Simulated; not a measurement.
**Na: how the settings move a relaxation**

How sensitive is a relaxation of Na to its settings? A reference run comes first, then one run with altered input.

Program: an electronic-structure code. Level of theory: reference: DFT, PBEsol, PAW with the program's default frozen-core files, scalar-relativistic; relaxation of cell and atoms. These are calculated values, not measurements.

## (1) The structure to begin with

It takes space group Im-3m (No. 229, cubic). Conventional cell: a = 4.282 Å, b = 4.282 Å, c = 4.282 Å, α = 90.00°, β = 90.00°, γ = 90.00°. Na (site symmetry m-3m) is surrounded by 8 Na at 3.71 Å.

As a file:

```xyz
1
Lattice="-2.1410 2.1410 2.1410 2.1410 -2.1410 2.1410 2.1410 2.1410 -2.1410" Properties=species:S:1:pos:R:3 pbc="T T T"
Na    0.0000    0.0000    0.0000
```

## (2) Baseline

File input.yaml:

```yaml
crystal:
  lattice:
    - [-2.141, 2.141, 2.141]
    - [2.141, -2.141, 2.141]
    - [2.141, 2.141, -2.141]
  atoms:
    - { symbol: Na, position: [0.0, 0.0, 0.0] }
kpoints:
  mp_grid: { grid: [16, 16, 16] }
scf:
  occupations: { method: fermi_dirac, width: 0.05 }
hamiltonian:
  xc: pbesol
  pseudopotentials: { kind: paw }
relax:
  f_tol: 0.002
  max_steps: 80
  cell: {}
output:
  forces: true
  stress: true
```

On the command line:

```sh
> dft run input.yaml --threads 2 --pin off --max-ram 5120MiB --backend cpu --events-out ev --progress --plain --runs-dir out
```

From the output:

```text
[...]
Basis set: ecut = 420 eV, 767 PW (Γ), exchange–correlation on 50×50×50 points (8 copies of the dense FFT grid, shifted against one another)
[...]
k-points: 145 of 4096
[...]
SCF iter   1: F=—  HF=-1475.866770 eV  |F-HF|=—  |Δ(HF+E_count)|=         —  Δρ=1.53e-3  dr2=4.12e-4  ethr=1.77e-3  ⟨swp⟩=5.1  Hψ=8454  notcnv=0
preconditioner: auto → Kerker (q_TF=auto, 2.134 Å⁻¹)  [metal: Δε(μ)=0.059 eV  Ē_g=7.574 eV  σ=0.050 eV  W_gap=0.27  n_scr=12 (ndim 8)  ℏωp=5.9 eV  f_vac=0.000  D(μ)=0.49/eV (n_scr^D=0)]
SCF iter   2: F=—  HF=-1475.866280 eV  |F-HF|=—  |Δ(HF+E_count)|=   4.90e-4  Δρ=5.46e-4  dr2=7.26e-5  ethr=4.57e-6  ⟨swp⟩=2.2  Hψ=3136  notcnv=0
[...]
relax step   1: F+E_penalty+E_count = -1475.86628095 eV  Δ(F+E_penalty+E_count) = +0.000e0 eV  max|allowed force component| = 0.000e0 eV/Å  Δτ_max = 0.0000 Å  P = -0.539 GPa  Ω = 39.256 Å³  (6 SCF iters, dr2 threshold 1.00e-7 eV, accepted)
[...]
relax step   2: F+E_penalty+E_count = -1475.86788581 eV  Δ(F+E_penalty+E_count) = -1.605e-3 eV  max|allowed force component| = 0.000e0 eV/Å  Δτ_max = 0.0000 Å  P = -0.460 GPa  Ω = 38.743 Å³  energy of the carried Pulay correction = +2.648e-6 eV  (3 SCF iters, 
[...]
Basis set: ecut = 420 eV, 683 PW (Γ), exchange–correlation on 50×50×50 points (8 copies of the dense FFT grid, shifted against one another)
[...]
relax step   3: F+E_penalty+E_count = -1475.87159859 eV  Δ(F+E_penalty+E_count) = -3.713e-3 eV  max|allowed force component| = 0.000e0 eV/Å  Δτ_max = 0.0000 Å  P = +0.061 GPa  Ω = 35.983 Å³  energy of the carried Pulay correction = +1.750e-5 eV  (5 SCF iters, 
[...]
relax step   4: F+E_penalty+E_count = -1475.87164957 eV  Δ(F+E_penalty+E_count) = -5.098e-5 eV  max|allowed force component| = 0.000e0 eV/Å  Δτ_max = 0.0000 Å  P = +0.008 GPa  Ω = 36.227 Å³  energy of the carried Pulay correction = +1.614e-5 eV  (4 SCF iters, 
[...]
SCF iter   3: F=—  HF=-1475.871607 eV  |F-HF|=—  |Δ(HF+E_count)|=   1.74e-8  Δρ=3.37e-6  dr2=7.79e-10  ethr=8.59e-11  ⟨swp⟩=2.0  Hψ=1929  notcnv=0
SCF iter   4: F=-1475.871607 eV  HF=-1475.871607 eV  |F-HF|=1.39e-11  |Δ(HF+E_count)|=   1.24e-9  Δρ=1.97e-7  dr2=7.27e-12  ethr=1.00e-12  ⟨swp⟩=3.5  Hψ=5038  notcnv=0
[...]
relax step   5: F+E_penalty+E_count = -1475.87160737 eV  Δ(F+E_penalty+E_count) = +4.219e-5 eV  max|allowed force component| = 0.000e0 eV/Å  Δτ_max = 0.0000 Å  P = +0.010 GPa  Ω = 36.227 Å³  stress off target by 1.04e-2 GPa  SCF on the basis re-selected at thi
[...]
SCF converged after 4 iterations
Free energy (F): -1475.871607 eV
[...]
E sigma→0 (E₀):  -1475.869726 eV
[...]
Fermi energy:    1.813915 eV
[...]
  P = ⅓ Tr σ = 0.0104 GPa (0.104 kbar)
--- Relaxed structure (4 steps of the walk, 4 accepted, 1 SCFs on fresh bases) ---
[...]
```

Run time: 4.5 s. Hardware: 2 threads of Intel Xeon 6975P-C (Granite Rapids), shared host; peak memory 0.37 GiB.

## (3) Variant: symmetry.detect false, mp_grid.grid [8, 8, 8], ecutrho_ratio 6

Changes to input.yaml since step 2:

```diff
@@ -7,4 +7,5 @@
     - { symbol: Na, position: [0.0, 0.0, 0.0] }
+  symmetry: { detect: false }
 kpoints:
-  mp_grid: { grid: [16, 16, 16] }
+  mp_grid: { grid: [8, 8, 8] }
 scf:
@@ -21 +22,3 @@
   stress: true
+basis:
+  ecutrho_ratio: 6
```

On the command line:

```sh
> dft run input.yaml --threads 2 --pin off --max-ram 5120MiB --backend cpu --events-out ev --progress --plain --runs-dir out
```

The program printed:

```text
Engine: dft
Pseudopotentials: kind: paw
Pseudopotential: Na, paw, valence charge 9, recommended cutoff 420 eV (normal), Na.paw
Functional definition: PBEsol
  exchange = pbesol_x
  correlation = pbesol_c
Crystal: 1 atoms, lattice volume = 39.256 Å³
Basis set: ecut = 420 eV, 767 PW (Γ), exchange–correlation on 64×64×64 points (8 copies of the dense FFT grid, shifted against one another)
Bands: 9, of which v1, the nominal top of the filled ones, is band 5 counted from 1 (4 counted from 0)
Symmetry: 1 space group operations
k-points: 260 of 512 (time reversal used)
Non-local potential: Na, projectors of the file, l = 0: 3, l = 1: 2, l = 2: 1
PAW form: soft (Blöchl's): semilocal exchange-correlation on the pseudo side does not see the compensation charge
PAW frozen core: Na, regenerated for the run's functional, and the local potential with it (the file was generated under x = pbe(κ = 0.804, μ = 0.2195149727645171), c = pbe(β = 0.06672455060314922))
PAW one-centre angular grid: Na, 110 points (default); XC on 64 Gauss nodes
Initial density: superposition of atomic densities (neutral atoms: chi_scale 0, normalization atom), corrected by the library's trained network
Initial wavefunctions: pseudopotential atomic-orbital guess
Functional: x = pbesol(κ = 0.804, μ = 0.12345679012345678), c = pbesol(β = 0.046)
SCF iter   1: F=—  HF=-1475.858004 eV  |F-HF|=—  |Δ(HF+E_count)|=         —  Δρ=1.54e-3  dr2=4.14e-4  ethr=1.77e-3  ⟨swp⟩=5.1  Hψ=15185  notcnv=0
preconditioner: auto → none  [insulator: Δε(μ)=0.245 eV  Ē_g=7.601 eV  σ=0.050 eV  W_gap=0.83  n_scr=12 (ndim 8)  ℏωp=5.9 eV  f_vac=0.000  D(μ)=0.67/eV (n_scr^D=0)  ε∞_Penn≈1.6]
SCF iter   2: F=—  HF=-1475.857498 eV  |F-HF|=—  |Δ(HF+E_count)|=   5.06e-4  Δρ=3.32e-4  dr2=1.74e-5  ethr=4.60e-6  ⟨swp⟩=2.2  Hψ=5743  notcnv=0
SCF iter   3: F=—  HF=-1475.857516 eV  |F-HF|=—  |Δ(HF+E_count)|=   1.83e-5  Δρ=8.40e-5  dr2=1.59e-6  ethr=1.93e-7  ⟨swp⟩=2.0  Hψ=3423  notcnv=0  defer=4
SCF iter   4: F=—  HF=-1475.857519 eV  |F-HF|=—  |Δ(HF+E_count)|=   3.21e-6  Δρ=3.65e-5  dr2=1.69e-7  ethr=1.76e-8  ⟨swp⟩=2.0  Hψ=3476  notcnv=0  defer=4
iter 5 did not close the SCF: its close was put off for the readings that it lacked (scf_convergence_deferred on its scf_iter line)
SCF iter   5: F=-1475.857519 eV  HF=-1475.857519 eV  |F-HF|=1.85e-8  |Δ(HF+E_count)|=   1.55e-7  Δρ=9.19e-6  dr2=1.05e-8  ethr=1.88e-9  ⟨swp⟩=2.0  Hψ=3351  notcnv=0  defer=4
SCF iter   6: F=-1475.857519 eV  HF=-1475.857519 eV  |F-HF|=4.27e-11  |Δ(HF+E_count)|=   1.03e-8  Δρ=4.41e-7  dr2=2.36e-11  ethr=1.17e-10  ⟨swp⟩=1.6  Hψ=6944  notcnv=0
SCF 1 converged in 6 iterations: F = -1475.857519 eV  dr2 = 2.36e-11
relax step   1: F+E_penalty+E_count = -1475.85751916 eV  Δ(F+E_penalty+E_count) = +0.000e0 eV  max|allowed force component| = 0.000e0 eV/Å  Δτ_max = 0.0000 Å  P = -0.513 GPa  Ω = 39.256 Å³  (6 SCF iters, dr2 threshold 1.00e-7 eV, accepted)
Crystal: 1 atoms, lattice volume = 38.767 Å³
Initial density: handed on by an earlier stage of this run
Initial wavefunctions: those handed on with the density
iter 1 solved again at ethr=4.49e-8 eV; its pass at ethr=3.10e-3 eV (dr2=4.04e-6 eV) is discarded
SCF iter   1: F=—  HF=-1475.858977 eV  |F-HF|=—  |Δ(HF+E_count)|=         —  Δρ=5.43e-5  dr2=1.55e-6  ethr=4.49e-8  ⟨swp⟩=3.4  Hψ=23398  notcnv=0
preconditioner: auto → none  [insulator: Δε(μ)=0.246 eV  Ē_g=7.661 eV  σ=0.050 eV  W_gap=0.83  n_scr=12 (ndim 8)  ℏωp=6.0 eV  f_vac=0.000  D(μ)=0.66/eV (n_scr^D=0)  ε∞_Penn≈1.6]
SCF iter   2: F=—  HF=-1475.858976 eV  |F-HF|=—  |Δ(HF+E_count)|=   8.78e-7  Δρ=1.90e-5  dr2=2.01e-7  ethr=1.72e-8  ⟨swp⟩=2.5  Hψ=3491  notcnv=0
SCF iter   3: F=-1475.858976 eV  HF=-1475.858976 eV  |F-HF|=5.38e-9  |Δ(HF+E_count)|=   1.11e-7  Δρ=3.87e-6  dr2=9.61e-9  ethr=1.11e-9  ⟨swp⟩=3.5  Hψ=5907  notcnv=0
SCF 2 converged in 3 iterations: F = -1475.858976 eV  dr2 = 9.61e-9
relax step   2: F+E_penalty+E_count = -1475.85897590 eV  Δ(F+E_penalty+E_count) = -1.457e-3 eV  max|allowed force component| = 0.000e0 eV/Å  Δτ_max = 0.0000 Å  P = -0.438 GPa  Ω = 38.767 Å³  energy of the carried Pulay correction = +2.905e-6 eV  (3 SCF iters, dr2 threshold 1.00e-7 eV, accepted)
Crystal: 1 atoms, lattice volume = 36.141 Å³
Basis set: ecut = 420 eV, 683 PW (Γ), exchange–correlation on 64×64×64 points (8 copies of the dense FFT grid, shifted against one another)
iter 1 solved again at ethr=6.20e-7 eV; its pass at ethr=3.10e-3 eV (dr2=5.58e-5 eV) is discarded
SCF iter   1: F=—  HF=-1475.862386 eV  |F-HF|=—  |Δ(HF+E_count)|=         —  Δρ=3.39e-4  dr2=5.73e-5  ethr=6.20e-7  ⟨swp⟩=2.3  Hψ=24042  notcnv=0
preconditioner: auto → none  [insulator: Δε(μ)=0.256 eV  Ē_g=8.006 eV  σ=0.050 eV  W_gap=0.84  n_scr=12 (ndim 8)  ℏωp=6.2 eV  f_vac=0.000  D(μ)=0.64/eV (n_scr^D=0)  ε∞_Penn≈1.6]
SCF iter   2: F=—  HF=-1475.862360 eV  |F-HF|=—  |Δ(HF+E_count)|=   2.57e-5  Δρ=1.20e-4  dr2=7.54e-6  ethr=6.20e-7  ⟨swp⟩=2.6  Hψ=3499  notcnv=0
SCF iter   3: F=—  HF=-1475.862357 eV  |F-HF|=—  |Δ(HF+E_count)|=   3.60e-6  Δρ=2.42e-5  dr2=3.60e-7  ethr=8.38e-8  ⟨swp⟩=1.0  Hψ=2340  notcnv=0
SCF iter   4: F=-1475.862356 eV  HF=-1475.862356 eV  |F-HF|=8.66e-10  |Δ(HF+E_count)|=   1.47e-7  Δρ=1.51e-6  dr2=2.78e-10  ethr=1.11e-9  ⟨swp⟩=3.6  Hψ=6009  notcnv=0
SCF 3 converged in 4 iterations: F = -1475.862356 eV  dr2 = 2.78e-10
relax step   3: F+E_penalty+E_count = -1475.86235649 eV  Δ(F+E_penalty+E_count) = -3.381e-3 eV  max|allowed force component| = 0.000e0 eV/Å  Δτ_max = 0.0000 Å  P = +0.055 GPa  Ω = 36.141 Å³  energy of the carried Pulay correction = +1.914e-5 eV  (4 SCF iters, dr2 threshold 1.00e-7 eV, accepted)
Crystal: 1 atoms, lattice volume = 36.358 Å³
iter 1 solved again at ethr=1.43e-8 eV; its pass at ethr=3.10e-3 eV (dr2=1.29e-6 eV) is discarded
SCF iter   1: F=—  HF=-1475.862397 eV  |F-HF|=—  |Δ(HF+E_count)|=         —  Δρ=3.13e-5  dr2=5.00e-7  ethr=1.43e-8  ⟨swp⟩=3.3  Hψ=22845  notcnv=0
preconditioner: auto → none  [insulator: Δε(μ)=0.255 eV  Ē_g=7.975 eV  σ=0.050 eV  W_gap=0.84  n_scr=12 (ndim 8)  ℏωp=6.2 eV  f_vac=0.000  D(μ)=0.64/eV (n_scr^D=0)  ε∞_Penn≈1.6]
SCF iter   2: F=—  HF=-1475.862398 eV  |F-HF|=—  |Δ(HF+E_count)|=   3.92e-7  Δρ=1.14e-5  dr2=6.63e-8  ethr=5.55e-9  ⟨swp⟩=2.4  Hψ=3439  notcnv=0
SCF iter   3: F=-1475.862397 eV  HF=-1475.862397 eV  |F-HF|=1.94e-9  |Δ(HF+E_count)|=   3.86e-8  Δρ=2.27e-6  dr2=3.14e-9  ethr=8.43e-11  ⟨swp⟩=3.0  Hψ=8073  notcnv=0
SCF 4 converged in 3 iterations: F = -1475.862397 eV  dr2 = 3.14e-9
relax step   4: F+E_penalty+E_count = -1475.86239749 eV  Δ(F+E_penalty+E_count) = -4.100e-5 eV  max|allowed force component| = 0.000e0 eV/Å  Δτ_max = 0.0000 Å  P = +0.008 GPa  Ω = 36.358 Å³  energy of the carried Pulay correction = +1.776e-5 eV  (3 SCF iters, dr2 threshold 7.58e-9 eV, accepted)
Basis set: ecut = 420 eV, 683 PW (Γ), exchange–correlation on 60×60×60 points (8 copies of the dense FFT grid, shifted against one another)
Initial wavefunctions: pseudopotential atomic-orbital guess (no wavefunctions were taken with the density)
iter 1 solved again at ethr=3.87e-8 eV; its pass at ethr=3.10e-3 eV (dr2=3.48e-6 eV) is discarded
SCF iter   1: F=—  HF=-1475.862356 eV  |F-HF|=—  |Δ(HF+E_count)|=         —  Δρ=2.46e-5  dr2=3.34e-8  ethr=3.87e-8  ⟨swp⟩=3.7  Hψ=22154  notcnv=0
preconditioner: auto → none  [insulator: Δε(μ)=0.255 eV  Ē_g=7.976 eV  σ=0.050 eV  W_gap=0.84  n_scr=12 (ndim 8)  ℏωp=6.2 eV  f_vac=0.000  D(μ)=0.64/eV (n_scr^D=0)  ε∞_Penn≈1.6]
SCF iter   2: F=—  HF=-1475.862357 eV  |F-HF|=—  |Δ(HF+E_count)|=   4.19e-7  Δρ=1.04e-5  dr2=4.76e-9  ethr=3.71e-10  ⟨swp⟩=2.2  Hψ=3303  notcnv=0
SCF iter   3: F=—  HF=-1475.862357 eV  |F-HF|=—  |Δ(HF+E_count)|=   1.31e-8  Δρ=3.27e-6  dr2=5.03e-10  ethr=5.29e-11  ⟨swp⟩=2.0  Hψ=3505  notcnv=0
SCF iter   4: F=-1475.862357 eV  HF=-1475.862357 eV  |F-HF|=6.82e-13  |Δ(HF+E_count)|=   1.57e-9  Δρ=3.08e-8  dr2=4.12e-14  ethr=1.00e-12  ⟨swp⟩=3.6  Hψ=9156  notcnv=0
SCF 5 converged in 4 iterations: F = -1475.862357 eV  dr2 = 4.12e-14
relax step   5: F+E_penalty+E_count = -1475.86235687 eV  Δ(F+E_penalty+E_count) = +4.062e-5 eV  max|allowed force component| = 0.000e0 eV/Å  Δτ_max = 0.0000 Å  P = +0.011 GPa  Ω = 36.358 Å³  stress off target by 1.05e-2 GPa  SCF on the basis re-selected at this cell (its energy is not comparable with the rows above)  (4 SCF iters)
basis re-selected at this cell: Δ(F+E_penalty+E_count) = +4.062e-5 eV, ΔP = +0.003 GPa vs the last step (what re-selecting the basis moved, of the pressure what is left beyond the Pulay correction that the steps carried, after the strain that the cell walked since its last selection, with what the two solves' SCF thresholds leave and, on support functions, any second-order correction that the steps lacked; it is no measure of the basis error at this ecutwfc). The dense FFT grid was sized anew with the basis: this SCF ran on 30×30×30 points, the steps before it on 32×32×32, so part of this shift can come from that change (see relax.cell in the input reference). This SCF's stress stands 1.05e-2 GPa from its target on what of the cell is left free (relax.cell.stress_tol is 5.00e-2 GPa) and its largest allowed force component is 0.00e0 eV/Å (relax.f_tol is 2.00e-3 eV/Å): within both
SCF converged after 4 iterations
Free energy (F): -1475.862357 eV
Harris-Foulkes:  -1475.862357 eV  (|F-HF|=6.82e-13)
Internal energy: -1475.856579 eV  (E = F + TS)
E sigma→0 (E₀):  -1475.859468 eV
Entropy (-TS):   -0.005777 eV (-5.777 meV/atom)
Fermi energy:    1.878004 eV
--- Per-component energies (eV) ---
  E_band       = -239.260903
  E_kinetic    = 120.210156
  E_local      = -1437.198473  (includes V_loc(G=0)·N_el)
  E_nonlocal   = 115.870176
  E_hartree    = 524.802004
  E_xc         = -37.663523
  E_vxc        = -48.682069  (∫ρ·V_xc dr)
  E_paw        = -253.451257  (= ΣΔE_a)
  E_vpaw       = -39.064705  (= ΣTr[D̂ρ^β])
  E_aug_tail   = 0.000002  (compensation charges beyond the density's cutoff)
  E_ewald      = -508.480358
  E_core_change = 0.054694  (= ΣΔE_core)
  E_smearing   = -0.005777  (= −TS)
  E_closure    = 0.000000  (closes the sum)
  Σ components = -1475.862357   (vs F -1475.862357, Δ=0.00e0)
--- Forces (eV/Å), atoms counted from 1 ---
  atom   1  Na     0.00000000    -0.00000000    -0.00000000
  max |Σ_I F_I| component: 1.61e-11 eV/Å
--- Stress (GPa, compression-positive) ---
        0.010544      -0.000000      -0.000000
       -0.000000       0.010544       0.000000
       -0.000000       0.000000       0.010544
  P = ⅓ Tr σ = 0.0105 GPa (0.105 kbar)
--- Relaxed structure (4 steps of the walk, 4 accepted, 1 SCFs on fresh bases) ---
  F+E_penalty+E_count = -1475.86235687 eV   max|allowed force component| = 0.000e0 eV/Å   (the final SCF, on the basis selected at the relaxed cell)
  cell:  # Å, volume = 36.3578 Å³
    - [-2.0869524587384234, 2.086952445929966, 2.0869524603206964]
    - [2.0869524808654845, -2.086952486148645, 2.0869525226664374]
    - [2.0869524967112962, 2.086952524121518, -2.086952500539376]
  atoms:
    - { symbol: Na, position: [0.0, 0.0, 0.0] }
```

Wall time 8.7 s (2 threads of Intel Xeon 6975P-C (Granite Rapids), shared host); peak memory 0.51 GiB.

Changing the use of symmetry, k-point mesh and numerical grids moves the energy by +9.3 meV/atom, and the final volume goes from 36.23 to 36.36 Å³. Of the settings changed, the mesh is the one that moves energies this far. Cost: 20 SCF cycles against 22, 8.7 s against 4.5 s. The variant is not converged in its settings.

## (4) All runs together

```tsv
run	ending	energy change	pressure (GPa)	gap (eV)	force (eV/Å)	cycles	time
reference	converged	0	0.0	0.00	0.00	22	4.5 s
1: symmetry.detect false, mp_grid.grid [8, 8, 8], ecutrho_ratio 6	converged	+9.3 meV/atom	0.0	0.00	0.00	20	8.7 s
```

What this shows: Changing the use of symmetry, k-point mesh and numerical grids moves the energy by +9.3 meV/atom, and the final volume goes from 36.23 to 36.36 Å³. Of the settings changed, the mesh is the one that moves energies this far. Cost: 20 SCF cycles against 22, 8.7 s against 4.5 s.
